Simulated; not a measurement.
# BAs (100): what the settings of a slab run do, part 2 of 4

Aim: change the settings of a slab run of BAs (100), some on purpose to poor values, and see what happens to convergence, surface energy and work function.

DFT PBEsol, scalar-relativistic, plane waves, PAW.

## (3) Try: spin: collinear

input.yaml reads:

```yaml
crystal:
  lattice:
    - [3.371397318, 0.0, 0.0]
    - [0.0, 3.371397318, 0.0]
    - [0.0, 0.0, 24.5357516225]
  atoms:
    - { symbol: B, position: [0.5, 0.5, 0.3056763907], spin: 1.0 }
    - { symbol: As, position: [0.5, 0.0, 0.3542572931] }
    - { symbol: B, position: [0.0, 0.0, 0.4028381954] }
    - { symbol: As, position: [0.0, 0.5, 0.4514190977] }
    - { symbol: B, position: [0.5, 0.5, 0.5] }
    - { symbol: As, position: [0.5, 0.0, 0.5485809023] }
    - { symbol: B, position: [0.0, 0.0, 0.5971618046] }
    - { symbol: As, position: [0.0, 0.5, 0.6457427069] }
    - { symbol: B, position: [0.5, 0.5, 0.6943236093], spin: 1.0 }
basis:
  ecutwfc: 420
kpoints:
  mp_grid: { grid: [8, 8, 1] }
hamiltonian:
  xc: pbesol
scf:
  occupations: { method: gaussian, width: 0.05 }
output:
  forces: true
  stress: true
  eigenvalues: true
  populations: true
  write_density: true
  write_potential: true
  elf: true
  volumetric_format: npy
magnetization:
  spin_polarized: true
efield:
  axis: 3
  dipole_correction: true
  ramp_width: 0.04
```

Run with:

```console
> dft run input.yaml --threads 1 --pin off --max-ram 2560MiB --backend cpu --events-out ev --progress --plain --runs-dir out
```

Standard output:

```text
Warning: RAYON_NUM_THREADS=1 ignored (pool sized by the plan → 1); use --threads N
Engine: dft, x86_64-unknown-linux-gnu
Pseudopotentials: kind: paw
Pseudopotential: B, paw, valence charge 3, recommended cutoff 420 eV (normal), B.paw
Pseudopotential: As, paw, valence charge 15, recommended cutoff 420 eV (normal), As.paw
Functional definition: PBEsol
  exchange = pbesol_x
  correlation = pbesol_c
Crystal: 9 atoms, lattice volume = 278.881 Å³
Basis set: ecut = 420 eV, 5425 PW (Γ), exchange–correlation on 48×48×360 points (8 copies of the dense FFT grid, shifted against one another)
Bands: 48, of which v1, the nominal top of the filled ones, is band 38 counted from 1 (37 counted from 0)
Symmetry: 4 space group operations
k-points: 25 of 64
Non-local potential: B, projectors of the file, l = 0: 2, l = 1: 2, l = 2: 1
Non-local potential: As, projectors of the file, l = 0: 2, l = 1: 2, l = 2: 3, l = 3: 1
PAW form: soft (Blöchl's): semilocal exchange-correlation on the pseudo side does not see the compensation charge
PAW frozen core: B, regenerated for the run's functional, and the local potential with it (the file was generated under x = pbe(κ = 0.804, μ = 0.2195149727645171), c = pbe(β = 0.06672455060314922))
PAW frozen core: As, regenerated for the run's functional, and the local potential with it (the file was generated under x = pbe(κ = 0.804, μ = 0.2195149727645171), c = pbe(β = 0.06672455060314922))
PAW one-centre angular grid: B, 110 points (default); XC on 64 Gauss nodes
PAW one-centre angular grid: As, 590 points (default); XC on 64 Gauss nodes
Initial density: superposition of atomic densities (neutral atoms: chi_scale 0, normalization atom)
Starting moments: Σ|m| = 2 μB on 2 of 9 sites
Initial wavefunctions: pseudopotential atomic-orbital guess
Functional: x = pbesol(κ = 0.804, μ = 0.12345679012345678), c = pbesol(β = 0.046)
SCF iter   1: F=—  HF=-20010.255373 eV  |F-HF|=—  |Δ(HF+E_count)|=         —  Δρ=2.28e-2 (↑2.22e-2 ↓2.28e-2)  dr2=6.17e0  dr2_m=9.58e-2  M=2.122 μB ∫|m|=2.127 μB  β_m=0.30  ethr=3.10e-3  p=0.000 e·Å  D=9.98e-14 V/Å  ΔV_dip=-0.00 eV  dr2_dipole=2.15e-6  V_vac-E_F(+/−)=6.25/6.25 eV  ⟨swp⟩=7.0  Hψ=9870  notcnv=0  defer=8
efield: sawtooth ramp at fractional position 0.9800 (placed from the atoms, in the widest stretch of the axis that holds none; the zero of the levels goes with the place), width 0.0400; the density the first Hamiltonian is built on has a dipole p = 0.000 e·Å; the dipole correction subtracts the counter field D = 9.98e-14 V/Å, which shifts the + side's vacuum level by -0.00 eV against the − side's; the planar-averaged density in the ramp window peaks in size at 7.9e-7 e/Å³
preconditioner: auto → LDOS  [metal: Δε(μ)=0.010 eV  Ē_g=9.868 eV  σ=0.050 eV  W_gap=0.12  n_scr=52 (ndim 8)  ℏωp=13.2 eV  f_vac=0.497  D(μ)=6.99/eV (n_scr^D=52)]
spin=Collinear: LDOS preconditioning applied to the charge; magnetization (m = ρ↑ − ρ↓) channel mixes plain (no charge-response kernel on spin).
SCF iter   2: F=—  HF=-20009.257931 eV  |F-HF|=—  |Δ(HF+E_count)|=   9.97e-1  Δρ=1.49e-2 (↑1.46e-2 ↓1.49e-2)  dr2=2.71e0  dr2_m=6.36e-2  M=2.149 μB ∫|m|=2.154 μB  β_m=0.30  ethr=3.10e-3  p=0.000 e·Å  D=1.07e-5 V/Å  ΔV_dip=-0.00 eV  dr2_dipole=5.77e-8  V_vac-E_F(+/−)=6.08/6.08 eV  ⟨swp⟩=2.4  Hψ=3497  notcnv=0  defer=194  κ⁻¹=1.0e0(r=1)
SCF iter   3: F=—  HF=-20008.596322 eV  |F-HF|=—  |Δ(HF+E_count)|=   6.62e-1  Δρ=5.72e-3 (↑5.72e-3 ↓4.53e-3)  dr2=3.28e-1  dr2_m=3.91e-2  M=2.131 μB ∫|m|=2.134 μB  β_m=0.30  ethr=3.10e-3  p=0.000 e·Å  D=2.08e-5 V/Å  ΔV_dip=-0.00 eV  dr2_dipole=4.55e-8  V_vac-E_F(+/−)=5.78/5.78 eV  ⟨swp⟩=3.0  Hψ=3631  notcnv=0  defer=194  κ⁻¹=5.5e-3(r=2)
SCF iter   4: F=—  HF=-20008.598182 eV  |F-HF|=—  |Δ(HF+E_count)|=   1.86e-3  Δρ=3.48e-3 (↑3.14e-3 ↓3.48e-3)  dr2=5.57e-2  dr2_m=2.43e-2  M=2.140 μB ∫|m|=2.145 μB  β_m=1.00  ethr=4.37e-4  p=0.000 e·Å  D=1.41e-5 V/Å  ΔV_dip=-0.00 eV  dr2_dipole=1.67e-10  V_vac-E_F(+/−)=5.63/5.63 eV  ⟨swp⟩=3.0  Hψ=3352  notcnv=0  defer=196  κ⁻¹=1.2e-3(r=3)
SCF iter   5: F=—  HF=-20008.680137 eV  |F-HF|=—  |Δ(HF+E_count)|=   8.20e-2  Δρ=2.05e-3 (↑1.60e-3 ↓2.05e-3)  dr2=3.12e-2  dr2_m=5.84e-3  M=2.333 μB ∫|m|=2.340 μB  β_m=1.00  ethr=7.42e-5  p=0.000 e·Å  D=1.10e-5 V/Å  ΔV_dip=-0.00 eV  dr2_dipole=1.98e-7  V_vac-E_F(+/−)=5.51/5.51 eV  ⟨swp⟩=2.5  Hψ=3635  notcnv=0  defer=200  κ⁻¹=4.6e-4(r=4)
SCF iter   6: F=—  HF=-20008.699565 eV  |F-HF|=—  |Δ(HF+E_count)|=   1.94e-2  Δρ=1.04e-3 (↑1.01e-3 ↓1.04e-3)  dr2=5.12e-3  dr2_m=1.94e-3  M=2.476 μB ∫|m|=2.484 μB  β_m=1.00  ethr=4.16e-5  p=0.000 e·Å  D=3.97e-6 V/Å  ΔV_dip=-0.00 eV  dr2_dipole=4.97e-8  V_vac-E_F(+/−)=5.35/5.35 eV  ⟨swp⟩=2.6  Hψ=3968  notcnv=0  defer=200  κ⁻¹=2.2e-4(r=5)
SCF iter   7: F=—  HF=-20008.704873 eV  |F-HF|=—  |Δ(HF+E_count)|=   5.31e-3  Δρ=4.53e-4 (↑4.51e-4 ↓4.53e-4)  dr2=3.26e-3  dr2_m=2.24e-4  M=2.500 μB ∫|m|=2.509 μB  β_m=1.00  ethr=6.83e-6  p=0.000 e·Å  D=3.32e-6 V/Å  ΔV_dip=-0.00 eV  dr2_dipole=6.64e-9  V_vac-E_F(+/−)=5.29/5.29 eV  ⟨swp⟩=2.1  Hψ=3233  notcnv=0  defer=197  κ⁻¹=9.8e-5(r=6)
SCF iter   8: F=—  HF=-20008.704918 eV  |F-HF|=—  |Δ(HF+E_count)|=   4.46e-5  Δρ=2.02e-4 (↑2.02e-4 ↓1.92e-4)  dr2=6.94e-4  dr2_m=7.27e-6  M=2.500 μB ∫|m|=2.510 μB  β_m=1.20  ethr=4.35e-6  p=0.000 e·Å  D=1.96e-6 V/Å  ΔV_dip=-0.00 eV  dr2_dipole=6.18e-9  V_vac-E_F(+/−)=5.18/5.18 eV  ⟨swp⟩=3.0  Hψ=4458  notcnv=0  defer=197
Mixer restart at iter 8: flushing history
spin-set hold released at iteration 8 (site moments contracting): the magnetisation degrees of freedom join the quasi-Newton model from the next iteration; the mixer history was flushed
SCF iter   9: F=—  HF=-20008.704598 eV  |F-HF|=—  |Δ(HF+E_count)|=   3.19e-4  Δρ=1.32e-4 (↑1.32e-4 ↓1.31e-4)  dr2=1.97e-4  dr2_m=9.85e-8  M=2.500 μB ∫|m|=2.510 μB  β_m=0.52  ethr=9.26e-7  p=0.000 e·Å  D=6.88e-7 V/Å  ΔV_dip=-0.00 eV  dr2_dipole=4.47e-9  V_vac-E_F(+/−)=5.19/5.19 eV  ⟨swp⟩=2.6  Hψ=4089  notcnv=0  defer=197
density mixer auto → msr1: a metal under ldos (density of states about μ 0.59 of a free-electron gas's, 52 screened modes)
SCF iter  10: F=—  HF=-20008.704374 eV  |F-HF|=—  |Δ(HF+E_count)|=   2.24e-4  Δρ=6.13e-5 (↑5.59e-5 ↓6.13e-5)  dr2=2.99e-5  dr2_m=3.67e-6  M=2.500 μB ∫|m|=2.510 μB  β_m=0.62  ethr=2.62e-7  p=-0.000 e·Å  D=-8.99e-7 V/Å  ΔV_dip=0.00 eV  dr2_dipole=3.79e-11  V_vac-E_F(+/−)=5.19/5.19 eV  ⟨swp⟩=2.6  Hψ=3784  notcnv=0  defer=197
SCF iter  11: F=—  HF=-20008.704471 eV  |F-HF|=—  |Δ(HF+E_count)|=   9.65e-5  Δρ=3.20e-5 (↑3.02e-5 ↓3.20e-5)  dr2=3.52e-6  dr2_m=2.02e-6  M=2.500 μB ∫|m|=2.510 μB  β_m=0.68  ethr=3.99e-8  p=-0.000 e·Å  D=-1.54e-6 V/Å  ΔV_dip=0.00 eV  dr2_dipole=1.27e-9  V_vac-E_F(+/−)=5.19/5.19 eV  ⟨swp⟩=2.0  Hψ=3043  notcnv=0  defer=199
SCF iter  12: F=—  HF=-20008.704482 eV  |F-HF|=—  |Δ(HF+E_count)|=   1.15e-5  Δρ=1.53e-5 (↑1.53e-5 ↓1.38e-5)  dr2=1.06e-6  dr2_m=4.41e-7  M=2.500 μB ∫|m|=2.510 μB  β_m=0.72  ethr=4.70e-9  p=-0.000 e·Å  D=-7.91e-7 V/Å  ΔV_dip=0.00 eV  dr2_dipole=1.15e-9  V_vac-E_F(+/−)=5.20/5.20 eV  ⟨swp⟩=3.8  Hψ=4989  notcnv=0  defer=199
SCF iter  13: F=—  HF=-20008.704484 eV  |F-HF|=—  |Δ(HF+E_count)|=   1.92e-6  Δρ=3.84e-6 (↑3.69e-6 ↓3.84e-6)  dr2=9.67e-8  dr2_m=2.33e-8  M=2.500 μB ∫|m|=2.510 μB  β_m=0.68  ethr=1.33e-10  p=0.000 e·Å  D=1.14e-7 V/Å  ΔV_dip=-0.00 eV  dr2_dipole=1.61e-10  V_vac-E_F(+/−)=5.20/5.20 eV  ⟨swp⟩=17.2  Hψ=19702  notcnv=0
SCF iter  14: F=—  HF=-20008.704484 eV  |F-HF|=—  |Δ(HF+E_count)|=   5.01e-8  Δρ=9.49e-7 (↑9.49e-7 ↓9.07e-7)  dr2=5.00e-9  dr2_m=1.61e-9  M=2.500 μB ∫|m|=2.510 μB  β_m=0.76  ethr=1.29e-10  p=0.000 e·Å  D=4.48e-7 V/Å  ΔV_dip=-0.00 eV  dr2_dipole=5.18e-12  V_vac-E_F(+/−)=5.20/5.20 eV  ⟨swp⟩=9.6  Hψ=14533  notcnv=0
SCF iter  15: F=-20008.704484 eV  HF=-20008.704484 eV  |F-HF|=1.16e-10  |Δ(HF+E_count)|=   1.39e-8  Δρ=2.98e-7 (↑2.98e-7 ↓2.38e-7)  dr2=1.03e-9  dr2_m=1.01e-10  M=2.500 μB ∫|m|=2.510 μB  ethr=6.66e-12  p=0.000 e·Å  D=3.57e-7 V/Å  ΔV_dip=-0.00 eV  dr2_dipole=1.14e-10  V_vac-E_F(+/−)=5.20/5.20 eV  ⟨swp⟩=8.2  Hψ=12646  notcnv=0
SCF 1 converged in 15 iterations: F = -20008.704484 eV  dr2 = 1.03e-9
WARN: The output density's exchange-correlation potential varies sharply where the density is thin. Do not read a vacuum level from v_tot or v_xc, or from such a field of the output density. On a cell that repeats whose density bears no net charge and no dipole along the vacuum's axis use v_es (v_loc + v_h of the components); under efield.dipole_correction with no amplitude use v_es + v_field, which holds any external_charges[].barrier, or the levels of the report's work_function block, which leave it out; under a non-zero efield.amplitude the vacuum is tilted and has no level; on a cell that repeats and bears such a dipole with no correction it is tilted too, and efield.dipole_correction with no amplitude gives each side of its ramp a level where efield: is served; in a cell that repeats whose density bears a net charge (total_charge, or a fill off its count) it is curved and has none; of a slab under crystal.periodic whose density bears no net charge use v_es, which has a level on each side, short of where the two are joined; of another it falls or rises all the way out and has none; of a slab beside external_charges read slab_vacuum_level instead, which it has where they leave it neutral. The grid or the basis barely resolves most such structure, and the values can differ between equally converged runs; as a rule a tighter scf.convergence.dr2_threshold does not remove it. Where the density itself ripples (under the LDA too) a higher basis.ecutwfc lessens it. The files hold the spikes' plane waves up to the density's cutoff. Files: v_tot_of_output_density and the like, and their columns of v_z.tsv (output.write_potential); v_xc_of_output_density and the like, and their columns of v_comp_z.tsv (output.write_potential_components). Measured: with its Gaussian average of σ = 0.25 Å subtracted twice, the exchange-correlation potential is over 0.1 eV at 231 of the grid points where the equally averaged density (valence and model cores) is under 1e-3 e/Å³, and 1.19 eV at the most among them, at an averaged density of 9.7e-9 e/Å³. The input density's (outcome.potential() and, of a run that writes arrays, v_tot and v_xc) is over 0.1 eV, so measured, at 21 points of its own thin density, 0.308 eV at the most. See output.write_potential in the manual, Limitations
SCF converged after 15 iterations
Magnetization: 2.5000 μB (38.7500 up, 36.2500 down)
Absolute magnetization: 2.5114 μB (∫|ρ↑−ρ↓|, with the PAW one-centre terms)
Spin contamination: 0.0143 ħ² per cell (⟨S²⟩ above its minimum at these occupations)
Per-site moments (μB) at R_I (Å): [(0.4589428574338681, 0.8516272002626482), (0.026657026300704205, 0.8516271996783125), (0.06318887106826601, 0.851627199678312), (0.00970828072922245, 0.851627199678312), (0.025026114331092978, 0.8516271996783125), (0.00970823885922179, 0.851627199678312), (0.06318869229099396, 0.851627199678312), (0.02665687308325944, 0.8516271996783125), (0.4589422185401752, 0.8516272002626489)]
Free energy (F): -20008.704484 eV
Harris-Foulkes:  -20008.704484 eV  (|F-HF|=1.16e-10)
Internal energy: -20008.702824 eV  (E = F + TS)
E sigma→0 (E₀):  -20008.703654 eV
Entropy (-TS):   -0.001661 eV (-0.185 meV/atom)
Fermi energy:    1.742035 eV
Dipole field:    D = -0.000012 V/Å  (p = -0.000018 e·Å, saw-weighted, corrected)
Work function:   Φ+ = 5.1969 eV   Φ− = 5.1966 eV
Levels:          The Fermi level and band energies are counted from a zero that moves with the ramp; work functions are not
--- Per-component energies (eV) ---
  E_band       = -1544.005135
  E_kinetic    = 640.371311
  E_local      = -72448.460258  (includes V_loc(G=0)·N_el)
  E_nonlocal   = -2607.149300
  E_hartree    = 36234.683047
  E_xc         = -467.802436
  E_vxc        = -498.970235  (∫ρ·V_xc dr)
  E_paw        = -7555.226916  (= ΣΔE_a)
  E_vpaw       = 900.832520  (= ΣTr[D̂ρ^β])
  E_aug_tail   = 0.000026  (compensation charges beyond the density's cutoff)
  E_efield     = 0.000000  (sawtooth field / dipole correction)
  E_vefield    = 0.000000  (∫n·V_field dr)
  E_ewald      = 26190.942433
  E_core_change = 3.939269  (= ΣΔE_core)
  E_smearing   = -0.001661  (= −TS)
  E_closure    = -0.000000  (closes the sum)
  Σ components = -20008.704484   (vs F -20008.704484, Δ=0.00e0)
--- Forces (eV/Å), atoms counted from 1 ---
  atom   1  B      0.00000000     0.00000000     1.31272928
  atom   2  As    -0.00000000     0.00000000    -1.48174067
  atom   3  B      0.00000000     0.00000000     0.18552621
  atom   4  As    -0.00000000     0.00000000    -0.00957077
  atom   5  B      0.00000000     0.00000000     0.00000036
  atom   6  As     0.00000000     0.00000000     0.00957046
  atom   7  B     -0.00000000     0.00000000    -0.18552532
  atom   8  As     0.00000000     0.00000000     1.48174458
  atom   9  B     -0.00000000     0.00000000    -1.31273722
  max |Σ_I F_I| component: 3.09e-6 eV/Å
--- Stress (GPa, compression-positive) ---
       -0.926170       0.000000      -0.000000
        0.000000      -0.926171       0.000000
       -0.000000       0.000000      -1.598566
  P = ⅓ Tr σ = -1.1503 GPa (-11.503 kbar)
--- Band table (eV; the first three rows and the last of 50) ---
  k-point 0 ↑: bands = ["-34.4805", "-34.4779", "-34.4745", "-34.4745", "-34.4662", "-34.4662", "-34.4600", "-34.4569", "-34.4510", "-34.4479", "-34.3660", "-34.3660", "-34.3645", "-34.3645", "-34.3554", "-34.3554", "-34.3496", "-34.3496", "-34.3316", "-34.3316", "-13.8998", "-13.1457", "-11.9942", "-10.6833", "-6.7908", "-5.2944", "-3.2122", "-2.5385", "-2.5385", "-1.7848", "-1.7848", "-1.0331", "-0.6331", "-0.6331", "0.6599", "0.6599", "0.8011", "1.4332", "2.6845", "2.7253", "3.3917", "3.3917", "3.4847", "3.5696", "4.4876", "4.9029", "5.8801", "5.8801"]
  k-point 1 ↑: bands = ["-34.4792", "-34.4767", "-34.4746", "-34.4742", "-34.4670", "-34.4665", "-34.4594", "-34.4565", "-34.4512", "-34.4484", "-34.3653", "-34.3649", "-34.3644", "-34.3641", "-34.3559", "-34.3554", "-34.3493", "-34.3488", "-34.3320", "-34.3320", "-13.7299", "-12.9852", "-11.8561", "-10.5945", "-6.7035", "-5.3921", "-3.8139", "-3.2224", "-2.4242", "-2.3915", "-1.8912", "-1.6598", "-0.8098", "-0.5559", "-0.2928", "0.6388", "1.0825", "1.1085", "2.9694", "3.0694", "3.4604", "3.5875", "4.2384", "4.4698", "4.9764", "5.4195", "5.7385", "5.8931"]
  k-point 2 ↑: bands = ["-34.4764", "-34.4746", "-34.4740", "-34.4734", "-34.4689", "-34.4675", "-34.4575", "-34.4552", "-34.4517", "-34.4496", "-34.3661", "-34.3643", "-34.3627", "-34.3608", "-34.3571", "-34.3553", "-34.3485", "-34.3464", "-34.3330", "-34.3330", "-13.2297", "-12.5214", "-11.4857", "-10.4425", "-6.6373", "-5.9976", "-5.1539", "-4.1789", "-3.6203", "-2.7345", "-1.9679", "-1.8003", "-1.3136", "-0.6052", "-0.3777", "0.5026", "0.5036", "0.9829", "2.2603", "3.5710", "3.6279", "4.2906", "4.6842", "4.9766", "5.9675", "6.1155", "6.2466", "7.0293"]
  k-point 24 ↓: bands = ["-34.4763", "-34.4722", "-34.4636", "-34.4633", "-34.4563", "-34.4563", "-34.4532", "-34.4532", "-34.4466", "-34.4466", "-34.3578", "-34.3578", "-34.3437", "-34.3437", "-34.3425", "-34.3425", "-34.3259", "-34.3259", "-34.3214", "-34.3214", "-9.8282", "-9.8282", "-9.5434", "-9.5434", "-6.9879", "-6.9877", "-6.7212", "-5.4076", "-5.2516", "-3.6959", "-3.4980", "-3.4980", "-3.4098", "-2.9760", "-2.6494", "-2.6494", "1.5027", "1.5027", "2.0791", "2.6025", "3.6351", "4.1940", "4.1940", "4.8645", "5.8349", "6.6173", "6.6818", "6.6818"]
--- Löwdin populations: 9 sites ---
  site symbol       q [e]    m [muB]
     0      B      3.2578     1.0919
     1     As     14.3876    -0.0109
     2      B      3.5665     0.1197
     3     As     14.3812     0.0143
     4      B      3.5762     0.0441
     5     As     14.3812     0.0143
     6      B      3.5665     0.1197
     7     As     14.3876    -0.0109
     8      B      3.2578     1.0919
  spilling = 0.003168 (of n_electrons = 75.000000)
```

It took 3.8 min on 1 thread of Intel Xeon at 2.50GHz (Skylake/Cascade Lake), shared host; peak memory 0.77 GiB.

From the log: work function 5.20 eV.

## (4) Changed: isolated along c

Along c the cell is not periodic, so the sheet has no images above or below.

input.yaml reads:

```yaml
crystal:
  lattice:
    - [3.371397318, 0.0, 0.0]
    - [0.0, 3.371397318, 0.0]
    - [0.0, 0.0, 24.5357516225]
  atoms:
    - { symbol: B, position: [0.5, 0.5, 0.3056763907] }
    - { symbol: As, position: [0.5, 0.0, 0.3542572931] }
    - { symbol: B, position: [0.0, 0.0, 0.4028381954] }
    - { symbol: As, position: [0.0, 0.5, 0.4514190977] }
    - { symbol: B, position: [0.5, 0.5, 0.5] }
    - { symbol: As, position: [0.5, 0.0, 0.5485809023] }
    - { symbol: B, position: [0.0, 0.0, 0.5971618046] }
    - { symbol: As, position: [0.0, 0.5, 0.6457427069] }
    - { symbol: B, position: [0.5, 0.5, 0.6943236093] }
  periodic: [true, true, false]
basis:
  ecutwfc: 420
kpoints:
  mp_grid: { grid: [8, 8, 1] }
hamiltonian:
  xc: pbesol
scf:
  occupations: { method: gaussian, width: 0.05 }
output:
  forces: true
  stress: true
  eigenvalues: true
```

Run with:

```console
> dft run input.yaml --threads 1 --pin off --max-ram 2560MiB --backend cpu --events-out ev --progress --plain --runs-dir out
```

Standard output, shortened:

```text
[...]
SCF converged after 10 iterations
Free energy (F): -20008.429574 eV
[...]
E sigma→0 (E₀):  -20008.424160 eV
Entropy (-TS):   -0.010827 eV (-1.203 meV/atom)
Fermi energy:    -5.786370 eV
[...]
--- Forces (eV/Å), atoms counted from 1 ---
  atom   1  B      0.00000000    -0.00000000     1.30894258
  atom   2  As     0.00000000     0.00000000    -1.35524275
  atom   3  B     -0.00000000    -0.00000000     0.17125504
[...]
  atom   5  B     -0.00000000     0.00000000     0.00000000
  atom   6  As    -0.00000000     0.00000000     0.17945612
  atom   7  B     -0.00000000     0.00000000    -0.17125504
  atom   8  As    -0.00000000     0.00000000     1.35524275
[...]
--- 2D stress c σ (N/m, compression-positive) ---
       -2.694247       0.000000       0.000000
        0.000000      -2.694247       0.000000
        0.000000       0.000000       0.000000
  P = ½ c Tr σ = -2.6942 N/m
--- Band table (eV; the first three rows and the last of 15) ---
[...]
```

Run time: 57 s. Hardware: 1 thread of Intel Xeon at 2.50GHz (Skylake/Cascade Lake), shared host; peak memory 0.67 GiB.

From the log: work function 5.79 eV.

## (5) Changed: occupations fixed

input.yaml, as its differences from that of step 4:

```diff
@@ -15,3 +15,2 @@
     - { symbol: B, position: [0.5, 0.5, 0.6943236093] }
-  periodic: [true, true, false]
 basis:
@@ -23,3 +22,4 @@
 scf:
-  occupations: { method: gaussian, width: 0.05 }
+  occupations: { method: fixed }
+  max_iter: 94
 output:
@@ -28 +28,5 @@
   eigenvalues: true
+efield:
+  axis: 3
+  dipole_correction: true
+  ramp_width: 0.04
```

Run with:

```console
> dft run input.yaml --threads 1 --pin off --max-ram 2560MiB --backend cpu --events-out ev --progress --plain --runs-dir out
```

Standard output:

```text
Error: inconsistent input (scf.occupations.method, magnetization): a σ = 0 step fill (method: fixed, or a smearing width below the step floor) cannot realise an odd electron count (75) without a locked total moment — the per-k integer fill puts the same N_el/2 bands in each spin channel; set magnetization.spin_polarized: true with magnetization.spin_locking.lock_magnetization: hard and an odd magnetization.initial_magnetization (the unpaired electron then fills one channel), or use a smearing method with a finite width, such as fermi_dirac
```

Run time: 0.32 s. Hardware: 1 thread of Intel Xeon at 2.50GHz (Skylake/Cascade Lake), shared host; peak memory 0.083 GiB.

The program refused the input.

(Part 2 of 4 ends here.)
